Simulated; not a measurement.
# LaNi2As2: elastic constants, part 3 of 4

Aim: for LaNi2As2, find the equilibrium cell, tighten the relaxation for response calculations and get the elastic tensor.

DFT PBEsol, scalar-relativistic, plane waves, PAW. Earlier steps stand in the parts before.

**4. A stricter relaxation, with the smearing for a metal**

Response functions are second derivatives at a minimum, so forces and stress are first brought close to zero on the mesh and occupations that the response runs use.

input.yaml

```yaml
crystal:
  lattice:
    - [-2.0486860454, 2.0486860454, 4.9773146312]
    - [2.0486860454, -2.0486860454, 4.9773146312]
    - [2.0486860454, 2.0486860454, -4.9773146312]
  atoms:
    - { symbol: La, position: [0.0, 0.0, 0.0] }
    - { symbol: Ni, position: [0.25, 0.75, 0.5] }
    - { symbol: Ni, position: [0.75, 0.25, 0.5] }
    - { symbol: As, position: [0.6345340634, 0.6345340634, 0.0] }
    - { symbol: As, position: [0.3654659366, 0.3654659366, 0.0] }
basis:
  ecutwfc: 420
kpoints:
  mp_grid: { grid: [12, 12, 12] }
hamiltonian:
  xc: pbesol
scf:
  occupations: { method: fermi_dirac, width: 0.15 }
output:
  forces: true
  stress: true
  eigenvalues: true
relax:
  adjacent_minimum: "off"
  f_tol: 0.001
  max_steps: 60
  cell: { stress_tol: 0.01 }
```

On the command line:

```sh
dft run input.yaml --threads 2 --pin off --max-ram 5120MiB --backend cpu --events-out ev --progress --plain --runs-dir out
```

What it wrote:

```text
Warning: RAYON_NUM_THREADS=2 ignored (pool sized by the plan → 2); use --threads N
band count auto-derived: 48 (N_el = 77.0; filled up to band 39; 47 by the electrons, moments and atoms)
Engine: dft, aarch64-unknown-linux-gnu
Pseudopotentials: kind: paw
Pseudopotential: La, paw, valence charge 11, recommended cutoff 420 eV (normal), La.paw
Pseudopotential: Ni, paw, valence charge 18, recommended cutoff 420 eV (normal), Ni.paw
Pseudopotential: As, paw, valence charge 15, recommended cutoff 420 eV (normal), As.paw
Functional definition: PBEsol
  exchange = pbesol_x
  correlation = pbesol_c
Crystal: 5 atoms, lattice volume = 83.561 Å³
Basis set: ecut = 420 eV, 1661 PW (Γ), exchange–correlation on 80×80×80 points (8 copies of the dense FFT grid, shifted against one another)
Bands: 48, of which v1, the nominal top of the filled ones, is band 39 counted from 1 (38 counted from 0)
Symmetry: 16 space group operations
Space group: I4/mmm (ITA 139), of the structure as read, at distance tolerance 4.4e-5 Å
k-points: 163 of 1728
Non-local potential: La, projectors of the file, l = 0: 3, l = 1: 2, l = 2: 2, l = 3: 3
Non-local potential: Ni, projectors of the file, l = 0: 3, l = 1: 2, l = 2: 3, l = 3: 1
Non-local potential: As, projectors of the file, l = 0: 2, l = 1: 2, l = 2: 3, l = 3: 1
PAW form: soft (Blöchl's): semilocal exchange-correlation on the pseudo side does not see the compensation charge
PAW frozen core: La, regenerated for the run's functional, and the local potential with it (the file was generated under x = pbe(κ = 0.804, μ = 0.2195149727645171), c = pbe(β = 0.06672455060314922))
PAW frozen core: Ni, regenerated for the run's functional, and the local potential with it (the file was generated under x = pbe(κ = 0.804, μ = 0.2195149727645171), c = pbe(β = 0.06672455060314922))
PAW frozen core: As, regenerated for the run's functional, and the local potential with it (the file was generated under x = pbe(κ = 0.804, μ = 0.2195149727645171), c = pbe(β = 0.06672455060314922))
PAW one-centre angular grid: La, 590 points (default); XC on 64 Gauss nodes
PAW one-centre angular grid: Ni, 590 points (default); XC on 64 Gauss nodes
PAW one-centre angular grid: As, 590 points (default); XC on 64 Gauss nodes
Initial density: superposition of atomic densities (neutral atoms: chi_scale 0, normalization atom), corrected by the library's trained network
Initial wavefunctions: pseudopotential atomic-orbital guess
Functional: x = pbesol(κ = 0.804, μ = 0.12345679012345678), c = pbesol(β = 0.046)
SCF iter   1: F=—  HF=-27401.770835 eV  |F-HF|=—  |Δ(HF+E_count)|=         —  Δρ=1.56e-2  dr2=1.31e-1  ethr=1.77e-3  ⟨swp⟩=5.6  Hψ=26456  notcnv=0
preconditioner: auto → Kerker (q_TF=auto, 2.691 Å⁻¹)  [metal: Δε(μ)=0.024 eV  Ē_g=7.792 eV  σ=0.150 eV  W_gap=0.04  n_scr=32 (ndim 8)  ℏωp=25.4 eV  f_vac=0.000  D(μ)=2.45/eV (n_scr^D=14)]
SCF iter   2: F=—  HF=-27401.754182 eV  |F-HF|=—  |Δ(HF+E_count)|=   1.67e-2  Δρ=2.76e-3  dr2=5.63e-3  ethr=1.70e-4  ⟨swp⟩=2.0  Hψ=15531  notcnv=0
SCF iter   3: F=—  HF=-27401.753266 eV  |F-HF|=—  |Δ(HF+E_count)|=   9.16e-4  Δρ=1.09e-3  dr2=1.28e-3  ethr=7.32e-6  ⟨swp⟩=1.3  Hψ=8133  notcnv=0
SCF iter   4: F=—  HF=-27401.752988 eV  |F-HF|=—  |Δ(HF+E_count)|=   2.78e-4  Δρ=4.11e-4  dr2=1.58e-4  ethr=1.66e-6  ⟨swp⟩=2.0  Hψ=11085  notcnv=0
SCF iter   5: F=—  HF=-27401.752968 eV  |F-HF|=—  |Δ(HF+E_count)|=   2.04e-5  Δρ=6.68e-5  dr2=7.64e-6  ethr=2.05e-7  ⟨swp⟩=2.0  Hψ=12786  notcnv=0
SCF iter   6: F=—  HF=-27401.752972 eV  |F-HF|=—  |Δ(HF+E_count)|=   3.59e-6  Δρ=5.78e-5  dr2=1.78e-6  ethr=9.92e-9  ⟨swp⟩=2.0  Hψ=13633  notcnv=0
SCF iter   7: F=—  HF=-27401.752972 eV  |F-HF|=—  |Δ(HF+E_count)|=   1.19e-7  Δρ=1.28e-5  dr2=1.01e-7  ethr=2.31e-9  ⟨swp⟩=2.0  Hψ=13011  notcnv=0
SCF iter   8: F=-27401.752972 eV  HF=-27401.752972 eV  |F-HF|=6.04e-9  |Δ(HF+E_count)|=   1.89e-8  Δρ=3.39e-6  dr2=1.19e-8  ethr=1.30e-10  ⟨swp⟩=4.7  Hψ=28121  notcnv=0
SCF 1 converged in 8 iterations: F = -27401.752972 eV  dr2 = 1.19e-8
relax step   1: F+E_penalty+E_count = -27401.75297159 eV  Δ(F+E_penalty+E_count) = +0.000e0 eV  max|allowed force component| = 3.898e-2 eV/Å  Δτ_max = 0.0000 Å  P = +0.325 GPa  Ω = 83.561 Å³  (8 SCF iters, dr2 threshold 1.00e-7 eV, accepted)
Crystal: 5 atoms, lattice volume = 83.968 Å³
Basis set: ecut = 420 eV, 1677 PW (Γ), exchange–correlation on 80×80×80 points (8 copies of the dense FFT grid, shifted against one another)
Initial density: handed on by an earlier stage of this run
Initial wavefunctions: those handed on with the density
iter 1 solved again at ethr=3.90e-6 eV; its pass at ethr=3.10e-3 eV (dr2=3.00e-3 eV) is discarded
SCF iter   1: F=—  HF=-27401.755331 eV  |F-HF|=—  |Δ(HF+E_count)|=         —  Δρ=1.60e-3  dr2=2.85e-3  ethr=3.90e-6  ⟨swp⟩=2.0  Hψ=32945  notcnv=0
preconditioner: auto → Kerker (q_TF=auto, 2.689 Å⁻¹)  [metal: Δε(μ)=0.002 eV  Ē_g=7.811 eV  σ=0.150 eV  W_gap=0.00  n_scr=32 (ndim 8)  ℏωp=25.3 eV  f_vac=0.000  D(μ)=2.47/eV (n_scr^D=14)]
SCF iter   2: F=—  HF=-27401.755047 eV  |F-HF|=—  |Δ(HF+E_count)|=   2.84e-4  Δρ=5.83e-4  dr2=6.53e-4  ethr=3.70e-6  ⟨swp⟩=1.0  Hψ=7831  notcnv=0
SCF iter   3: F=—  HF=-27401.754915 eV  |F-HF|=—  |Δ(HF+E_count)|=   1.32e-4  Δρ=3.28e-4  dr2=1.46e-4  ethr=8.48e-7  ⟨swp⟩=2.0  Hψ=11094  notcnv=0
SCF iter   4: F=—  HF=-27401.754893 eV  |F-HF|=—  |Δ(HF+E_count)|=   2.18e-5  Δρ=8.69e-5  dr2=6.60e-6  ethr=1.90e-7  ⟨swp⟩=2.0  Hψ=12989  notcnv=0
iter 5 did not close the SCF: its close was put off for the readings that it lacked (scf_convergence_deferred on its scf_iter line)
SCF iter   5: F=-27401.754891 eV  HF=-27401.754891 eV  |F-HF|=4.23e-7  |Δ(HF+E_count)|=   1.77e-6  Δρ=1.77e-5  dr2=3.50e-7  ethr=8.57e-9  ⟨swp⟩=2.3  Hψ=13819  notcnv=0
SCF iter   6: F=-27401.754891 eV  HF=-27401.754891 eV  |F-HF|=1.06e-7  |Δ(HF+E_count)|=   9.45e-8  Δρ=1.17e-5  dr2=1.40e-7  ethr=4.55e-10  ⟨swp⟩=3.5  Hψ=30979  notcnv=0
SCF 2 converged in 6 iterations: F = -27401.754891 eV  dr2 = 1.40e-7
relax step   2: F+E_penalty+E_count = -27401.75489084 eV  Δ(F+E_penalty+E_count) = -1.919e-3 eV  max|allowed force component| = 1.668e-2 eV/Å  Δτ_max = 0.0038 Å  P = -0.102 GPa  Ω = 83.968 Å³  energy of the carried Pulay correction = -7.390e-5 eV  (6 SCF iters, dr2 threshold 5.00e-7 eV, accepted)
Crystal: 5 atoms, lattice volume = 84.024 Å³
iter 1 solved again at ethr=5.29e-6 eV; its pass at ethr=3.10e-3 eV (dr2=4.07e-3 eV) is discarded
SCF iter   1: F=—  HF=-27401.756114 eV  |F-HF|=—  |Δ(HF+E_count)|=         —  Δρ=1.87e-3  dr2=3.86e-3  ethr=5.29e-6  ⟨swp⟩=2.0  Hψ=33011  notcnv=0
preconditioner: auto → Kerker (q_TF=auto, 2.689 Å⁻¹)  [metal: Δε(μ)=0.002 eV  Ē_g=7.800 eV  σ=0.150 eV  W_gap=0.00  n_scr=32 (ndim 8)  ℏωp=25.3 eV  f_vac=0.000  D(μ)=2.54/eV (n_scr^D=14)]
SCF iter   2: F=—  HF=-27401.755803 eV  |F-HF|=—  |Δ(HF+E_count)|=   3.11e-4  Δρ=5.93e-4  dr2=7.87e-4  ethr=5.01e-6  ⟨swp⟩=1.0  Hψ=7830  notcnv=0
SCF iter   3: F=—  HF=-27401.755669 eV  |F-HF|=—  |Δ(HF+E_count)|=   1.34e-4  Δρ=3.30e-4  dr2=2.00e-4  ethr=1.02e-6  ⟨swp⟩=2.2  Hψ=11817  notcnv=0
SCF iter   4: F=—  HF=-27401.755640 eV  |F-HF|=—  |Δ(HF+E_count)|=   2.93e-5  Δρ=1.18e-4  dr2=1.15e-5  ethr=2.60e-7  ⟨swp⟩=2.0  Hψ=11526  notcnv=0
SCF iter   5: F=—  HF=-27401.755633 eV  |F-HF|=—  |Δ(HF+E_count)|=   6.63e-6  Δρ=1.68e-5  dr2=3.92e-7  ethr=1.49e-8  ⟨swp⟩=2.0  Hψ=11906  notcnv=0
SCF iter   6: F=-27401.755633 eV  HF=-27401.755633 eV  |F-HF|=7.65e-8  |Δ(HF+E_count)|=   3.29e-8  Δρ=7.16e-6  dr2=6.49e-8  ethr=2.29e-10  ⟨swp⟩=6.0  Hψ=33063  notcnv=0
SCF 3 converged in 6 iterations: F = -27401.755633 eV  dr2 = 6.49e-8
relax step   3: F+E_penalty+E_count = -27401.75563301 eV  Δ(F+E_penalty+E_count) = -7.422e-4 eV  max|allowed force component| = 2.867e-2 eV/Å  Δτ_max = 0.0012 Å  P = -0.068 GPa  Ω = 84.024 Å³  energy of the carried Pulay correction = -8.409e-5 eV  (6 SCF iters, dr2 threshold 1.76e-7 eV, accepted)
Crystal: 5 atoms, lattice volume = 84.060 Å³
iter 1 solved again at ethr=1.85e-7 eV; its pass at ethr=3.10e-3 eV (dr2=1.43e-4 eV) is discarded
SCF iter   1: F=—  HF=-27401.755724 eV  |F-HF|=—  |Δ(HF+E_count)|=         —  Δρ=4.11e-4  dr2=1.40e-4  ethr=1.85e-7  ⟨swp⟩=2.0  Hψ=32576  notcnv=0
preconditioner: auto → Kerker (q_TF=auto, 2.689 Å⁻¹)  [metal: Δε(μ)=0.003 eV  Ē_g=7.807 eV  σ=0.150 eV  W_gap=0.01  n_scr=32 (ndim 8)  ℏωp=25.3 eV  f_vac=0.000  D(μ)=2.53/eV (n_scr^D=14)]
SCF iter   2: F=—  HF=-27401.755713 eV  |F-HF|=—  |Δ(HF+E_count)|=   1.06e-5  Δρ=1.40e-4  dr2=2.47e-5  ethr=1.82e-7  ⟨swp⟩=1.1  Hψ=7834  notcnv=0
SCF iter   3: F=—  HF=-27401.755705 eV  |F-HF|=—  |Δ(HF+E_count)|=   8.57e-6  Δρ=7.08e-5  dr2=5.99e-6  ethr=3.21e-8  ⟨swp⟩=2.1  Hψ=10725  notcnv=0
SCF iter   4: F=—  HF=-27401.755704 eV  |F-HF|=—  |Δ(HF+E_count)|=   8.98e-7  Δρ=1.80e-5  dr2=3.43e-7  ethr=7.78e-9  ⟨swp⟩=2.0  Hψ=12992  notcnv=0
iter 5 did not close the SCF: its close was put off for the readings that it lacked (scf_convergence_deferred on its scf_iter line)
SCF iter   5: F=-27401.755704 eV  HF=-27401.755704 eV  |F-HF|=1.56e-8  |Δ(HF+E_count)|=   9.65e-8  Δρ=3.49e-6  dr2=1.59e-8  ethr=4.45e-10  ⟨swp⟩=2.1  Hψ=12472  notcnv=0
SCF iter   6: F=-27401.755704 eV  HF=-27401.755704 eV  |F-HF|=5.71e-9  |Δ(HF+E_count)|=   2.78e-9  Δρ=2.56e-6  dr2=7.02e-9  ethr=2.07e-11  ⟨swp⟩=3.0  Hψ=29272  notcnv=0
SCF 4 converged in 6 iterations: F = -27401.755704 eV  dr2 = 7.02e-9
relax step   4: F+E_penalty+E_count = -27401.75570391 eV  Δ(F+E_penalty+E_count) = -7.090e-5 eV  max|allowed force component| = 3.599e-3 eV/Å  Δτ_max = 0.0024 Å  P = -0.050 GPa  Ω = 84.060 Å³  energy of the carried Pulay correction = -9.066e-5 eV  (6 SCF iters, dr2 threshold 5.14e-8 eV, accepted)
Crystal: 5 atoms, lattice volume = 84.028 Å³
iter 1 solved again at ethr=3.42e-9 eV; its pass at ethr=3.10e-3 eV (dr2=2.63e-6 eV) is discarded
SCF iter   1: F=—  HF=-27401.755716 eV  |F-HF|=—  |Δ(HF+E_count)|=         —  Δρ=5.47e-5  dr2=2.63e-6  ethr=3.42e-9  ⟨swp⟩=2.0  Hψ=32567  notcnv=0
preconditioner: auto → Kerker (q_TF=auto, 2.689 Å⁻¹)  [metal: Δε(μ)=0.003 eV  Ē_g=7.809 eV  σ=0.150 eV  W_gap=0.01  n_scr=32 (ndim 8)  ℏωp=25.3 eV  f_vac=0.000  D(μ)=2.53/eV (n_scr^D=14)]
SCF iter   2: F=—  HF=-27401.755715 eV  |F-HF|=—  |Δ(HF+E_count)|=   7.67e-7  Δρ=1.74e-5  dr2=4.73e-7  ethr=3.41e-9  ⟨swp⟩=1.5  Hψ=7930  notcnv=0
SCF iter   3: F=—  HF=-27401.755715 eV  |F-HF|=—  |Δ(HF+E_count)|=   9.19e-8  Δρ=5.46e-6  dr2=6.19e-8  ethr=6.14e-10  ⟨swp⟩=2.0  Hψ=10218  notcnv=0
iter 4 did not close the SCF: its close was put off for the readings that it lacked (scf_convergence_deferred on its scf_iter line)
SCF iter   4: F=-27401.755715 eV  HF=-27401.755715 eV  |F-HF|=3.75e-9  |Δ(HF+E_count)|=   1.34e-8  Δρ=2.41e-6  dr2=5.81e-9  ethr=8.04e-11  ⟨swp⟩=2.0  Hψ=11457  notcnv=0
iter 5 did not close the SCF: its close was put off for the readings that it lacked (scf_convergence_deferred on its scf_iter line)
SCF iter   5: F=-27401.755715 eV  HF=-27401.755715 eV  |F-HF|=2.36e-10  |Δ(HF+E_count)|=   1.60e-9  Δρ=4.49e-7  dr2=3.28e-10  ethr=7.55e-12  ⟨swp⟩=2.3  Hψ=13756  notcnv=0
SCF iter   6: F=-27401.755715 eV  HF=-27401.755715 eV  |F-HF|=2.62e-10  |Δ(HF+E_count)|=    0.00e0  Δρ=4.86e-7  dr2=2.31e-10  ethr=1.00e-12  ⟨swp⟩=2.3  Hψ=25897  notcnv=0
SCF 5 converged in 6 iterations: F = -27401.755715 eV  dr2 = 2.31e-10
relax step   5: F+E_penalty+E_count = -27401.75571502 eV  Δ(F+E_penalty+E_count) = -1.111e-5 eV  max|allowed force component| = 1.069e-4 eV/Å  Δτ_max = 0.0001 Å  P = +0.003 GPa  Ω = 84.028 Å³  energy of the carried Pulay correction = -8.481e-5 eV  (6 SCF iters, dr2 threshold 7.31e-9 eV, accepted)
Initial wavefunctions: pseudopotential atomic-orbital guess (no wavefunctions were taken with the density)
iter 1 solved again at ethr=2.06e-7 eV; its pass at ethr=3.10e-3 eV (dr2=1.58e-4 eV) is discarded
SCF iter   1: F=—  HF=-27401.755760 eV  |F-HF|=—  |Δ(HF+E_count)|=         —  Δρ=2.58e-4  dr2=1.16e-6  ethr=2.06e-7  ⟨swp⟩=3.6  Hψ=48710  notcnv=0
SCF iter   2: F=—  HF=-27401.755789 eV  |F-HF|=—  |Δ(HF+E_count)|=   2.89e-5  Δρ=1.31e-4  dr2=3.04e-7  ethr=1.51e-9  ⟨swp⟩=2.1  Hψ=8619  notcnv=0
SCF iter   3: F=—  HF=-27401.755800 eV  |F-HF|=—  |Δ(HF+E_count)|=   1.10e-5  Δρ=1.95e-6  dr2=1.74e-9  ethr=3.94e-10  ⟨swp⟩=1.2  Hψ=7869  notcnv=0
SCF iter   4: F=—  HF=-27401.755800 eV  |F-HF|=—  |Δ(HF+E_count)|=   1.14e-9  Δρ=3.57e-7  dr2=5.09e-11  ethr=2.26e-12  ⟨swp⟩=2.1  Hψ=14152  notcnv=0
SCF iter   5: F=—  HF=-27401.755800 eV  |F-HF|=—  |Δ(HF+E_count)|=  3.64e-12  Δρ=9.77e-8  dr2=5.75e-12  ethr=1.00e-12  ⟨swp⟩=1.0  Hψ=7824  notcnv=0
SCF iter   6: F=—  HF=-27401.755800 eV  |F-HF|=—  |Δ(HF+E_count)|=  3.64e-12  Δρ=6.44e-8  dr2=2.79e-12  ethr=1.00e-12  ⟨swp⟩=1.0  Hψ=7824  notcnv=0
iter 7 did not close the SCF: its close was put off for the readings that it lacked (scf_convergence_deferred on its scf_iter line)
SCF iter   7: F=-27401.755800 eV  HF=-27401.755800 eV  |F-HF|=0.00e0  |Δ(HF+E_count)|=    0.00e0  Δρ=1.04e-8  dr2=1.72e-13  ethr=1.00e-12  ⟨swp⟩=1.0  Hψ=7824  notcnv=0
iter 8 did not close the SCF: its close was put off for the readings that it lacked (scf_convergence_deferred on its scf_iter line)
SCF iter   8: F=-27401.755800 eV  HF=-27401.755800 eV  |F-HF|=3.64e-12  |Δ(HF+E_count)|=  3.64e-12  Δρ=1.09e-8  dr2=1.20e-13  ethr=1.00e-12  ⟨swp⟩=1.0  Hψ=7824  notcnv=0
iter 9 did not close the SCF: its close was put off for the readings that it lacked (scf_convergence_deferred on its scf_iter line)
SCF iter   9: F=-27401.755800 eV  HF=-27401.755800 eV  |F-HF|=3.64e-12  |Δ(HF+E_count)|=    0.00e0  Δρ=1.16e-9  dr2=1.66e-15  ethr=1.00e-12  ⟨swp⟩=1.0  Hψ=7825  notcnv=0
iter 10 did not close the SCF: its close was put off for the readings that it lacked (scf_convergence_deferred on its scf_iter line)
SCF iter  10: F=-27401.755800 eV  HF=-27401.755800 eV  |F-HF|=1.09e-11  |Δ(HF+E_count)|=    0.00e0  Δρ=5.20e-10  dr2=1.93e-16  ethr=1.00e-12  ⟨swp⟩=1.0  Hψ=7824  notcnv=0
SCF iter  11: F=-27401.755800 eV  HF=-27401.755800 eV  |F-HF|=3.64e-12  |Δ(HF+E_count)|=  7.28e-12  Δρ=1.15e-10  dr2=1.09e-17  ethr=1.00e-12  ⟨swp⟩=2.9  Hψ=20081  notcnv=0
SCF 6 converged in 11 iterations: F = -27401.755800 eV  dr2 = 1.09e-17
relax step   6: F+E_penalty+E_count = -27401.75579979 eV  Δ(F+E_penalty+E_count) = -8.478e-5 eV  max|allowed force component| = 9.748e-5 eV/Å  Δτ_max = 0.0000 Å  P = +0.004 GPa  Ω = 84.028 Å³  stress off target by 4.15e-3 GPa  SCF on the basis re-selected at this cell (its energy is not comparable with the rows above)  (11 SCF iters)
basis re-selected at this cell: Δ(F+E_penalty+E_count) = -8.478e-5 eV, ΔP = +0.000 GPa vs the last step (what re-selecting the basis moved, of the pressure what is left beyond the Pulay correction that the steps carried, after the strain that the cell walked since its last selection, with what the two solves' SCF thresholds leave and, on support functions, any second-order correction that the steps lacked; it is no measure of the basis error at this ecutwfc). This SCF's stress stands 4.15e-3 GPa from its target on what of the cell is left free (relax.cell.stress_tol is 1.00e-2 GPa) and its largest allowed force component is 9.75e-5 eV/Å (relax.f_tol is 1.00e-3 eV/Å): within both
SCF converged after 11 iterations
Free energy (F): -27401.755800 eV
Harris-Foulkes:  -27401.755800 eV  (|F-HF|=3.64e-12)
Internal energy: -27401.558372 eV  (E = F + TS)
E sigma→0 (E₀):  -27401.657086 eV
Entropy (-TS):   -0.197428 eV (-39.486 meV/atom)
Fermi energy:    15.504866 eV
--- Per-component energies (eV) ---
  E_band       = -985.502340
  E_kinetic    = 975.096963
  E_local      = -12780.819376  (includes V_loc(G=0)·N_el)
  E_nonlocal   = 46.181832
  E_hartree    = 5987.441820
  E_xc         = -468.094570
  E_vxc        = -529.098302  (∫ρ·V_xc dr)
  E_paw        = -12116.999800  (= ΣΔE_a)
  E_vpaw       = -671.748031  (= ΣTr[D̂ρ^β])
  E_aug_tail   = 0.000933  (compensation charges beyond the density's cutoff)
  E_ewald      = -9046.863120
  E_core_change = 2.496945  (= ΣΔE_core)
  E_smearing   = -0.197428  (= −TS)
  E_closure    = -0.000000  (closes the sum)
  Σ components = -27401.755800   (vs F -27401.755800, Δ=0.00e0)
--- Forces (eV/Å), atoms counted from 1 ---
  atom   1  La    -0.00000000     0.00000000    -0.00000000
  atom   2  Ni     0.00000000     0.00000000     0.00000000
  atom   3  Ni     0.00000000     0.00000000     0.00000000
  atom   4  As     0.00000000     0.00000000    -0.00009748
  atom   5  As     0.00000000     0.00000000     0.00009748
  max |Σ_I F_I| component: 2.78e-17 eV/Å
--- Stress (GPa, compression-positive) ---
        0.003727       0.000000       0.000000
        0.000000       0.003727       0.000000
        0.000000       0.000000       0.004150
  P = ⅓ Tr σ = 0.0039 GPa (0.039 kbar)
--- Band table (eV; the first three rows and the last of 163) ---
  k-point 0: bands = ["-87.4115", "-87.4086", "-48.0130", "-48.0089", "-47.9746", "-47.9746", "-47.9537", "-47.9537", "-20.4714", "-20.4416", "-20.4416", "-20.4290", "-20.4290", "-20.4272", "-20.3691", "-20.3691", "-20.3618", "-20.3580", "-16.8747", "-0.7917", "-0.5469", "-0.5469", "2.1203", "5.0297", "8.8919", "11.6573", "11.6573", "11.8820", "11.8820", "12.5020", "12.5530", "13.5640", "13.7518", "13.8941", "13.8941", "13.9956", "14.5297", "14.5979", "16.0102", "16.0102", "17.1084", "17.8130", "17.8803", "17.9729", "17.9729", "18.4174", "18.4174", "18.5450"]
  k-point 1: bands = ["-87.4114", "-87.4087", "-48.0128", "-48.0090", "-47.9748", "-47.9731", "-47.9552", "-47.9535", "-20.4714", "-20.4419", "-20.4416", "-20.4291", "-20.4289", "-20.4271", "-20.3691", "-20.3689", "-20.3618", "-20.3581", "-16.8704", "-0.7782", "-0.6312", "-0.5745", "2.2883", "4.9781", "9.0048", "11.3900", "11.5787", "11.6727", "11.9671", "12.5794", "12.6152", "13.5545", "13.7424", "13.8570", "13.8672", "13.9273", "14.5262", "14.6614", "15.5841", "16.2624", "17.3103", "17.8075", "17.8914", "17.9536", "17.9590", "18.1165", "18.4671", "18.5615"]
  k-point 2: bands = ["-87.4111", "-87.4089", "-48.0124", "-48.0094", "-47.9752", "-47.9689", "-47.9595", "-47.9532", "-20.4714", "-20.4426", "-20.4418", "-20.4294", "-20.4287", "-20.4269", "-20.3689", "-20.3685", "-20.3617", "-20.3584", "-16.8587", "-0.8013", "-0.7435", "-0.6492", "2.6763", "4.8630", "9.2172", "10.9063", "10.9166", "11.7256", "12.1372", "12.7268", "12.7567", "13.5396", "13.6767", "13.7670", "13.7762", "13.8044", "14.5502", "14.7387", "15.0936", "16.8355", "17.6516", "17.7312", "17.8951", "17.8970", "17.9021", "18.0012", "18.1518", "18.6685"]
  k-point 162: bands = ["-87.4115", "-87.4086", "-48.0130", "-48.0089", "-47.9746", "-47.9746", "-47.9537", "-47.9537", "-20.4724", "-20.4435", "-20.4435", "-20.4270", "-20.4270", "-20.4262", "-20.3706", "-20.3676", "-20.3602", "-20.3596", "-16.8721", "-1.0309", "-0.5500", "-0.5500", "3.2510", "3.6887", "10.2846", "11.5235", "11.5235", "11.8515", "11.8515", "12.1694", "12.5747", "12.7875", "14.0052", "14.2515", "14.2515", "14.5979", "14.9540", "15.5394", "15.7777", "17.2422", "17.2422", "17.2800", "17.5425", "17.5425", "17.6431", "17.8543", "18.1614", "18.1790"]
--- Relaxed structure (5 steps of the walk, 5 accepted, 1 SCFs on fresh bases) ---
  F+E_penalty+E_count = -27401.75579979 eV   max|allowed force component| = 9.748e-5 eV/Å   (the final SCF, on the basis selected at the relaxed cell)
  cell:  # Å, volume = 84.0280 Å³
    - [-2.0410229140853775, 2.0410229140853775, 5.042758297071915]
    - [2.0410229140853775, -2.0410229140853775, 5.042758297071915]
    - [2.0410229140853775, 2.0410229140853775, -5.042758297071915]
  atoms:
    - { symbol: La, position: [-1.851544286221853e-20, -1.8515442862218537e-20, -5.040080397290422e-36] }
    - { symbol: Ni, position: [0.25, 0.75, 0.5] }
    - { symbol: Ni, position: [0.75, 0.25, 0.5] }
    - { symbol: As, position: [0.6350577536020098, 0.6350577536020098, -3.4123543245357083e-35] }
    - { symbol: As, position: [0.36494224639799017, 0.36494224639799017, -2.8646661185477127e-35] }
```

It took 2 min on 2 threads of Arm Neoverse V2, shared host; peak memory 0.79 GiB.

Relaxation path:

| step | energy from step 1 (eV/cell) | largest force component (eV/Å) | pressure (GPa) | volume (Å³) |
| --- | --- | --- | --- | --- |
| 1 | 0.0000 | 0.0390 | 0.32 | 83.56 |
| 2 | -0.0019 | 0.0167 | -0.10 | 83.97 |
| 3 | -0.0027 | 0.0287 | -0.07 | 84.02 |
| 4 | -0.0027 | 0.0036 | -0.05 | 84.06 |
| 5 | -0.0027 | 0.0001 | 0.00 | 84.03 |
| 6 | -0.0028 | 0.0001 | 0.00 | 84.03 |

Step 1 is the start. Step 6 repeats the geometry before it on a plane-wave basis chosen anew for that cell, so its energy need not be comparable with the rows above.

Lengths and angles in the start's conventional setting:

|  | before | after | change |
| --- | --- | --- | --- |
| a (Å) | 4.097 | 4.082 | -0.4 % |
| b (Å) | 4.097 | 4.082 | -0.4 % |
| c (Å) | 9.955 | 10.086 | +1.3 % |
| volume (Å³/atom) | 16.71 | 16.81 | +0.6 % |
| shortest distance (Å) | 2.349 | 2.347 | -0.1 % |
| space group (0.01 Å) | I4/mmm | I4/mmm | same |

The run keeps the 16 symmetry operations of the start, so it could not have lowered the symmetry.

(Part 3 of 4 ends here.)
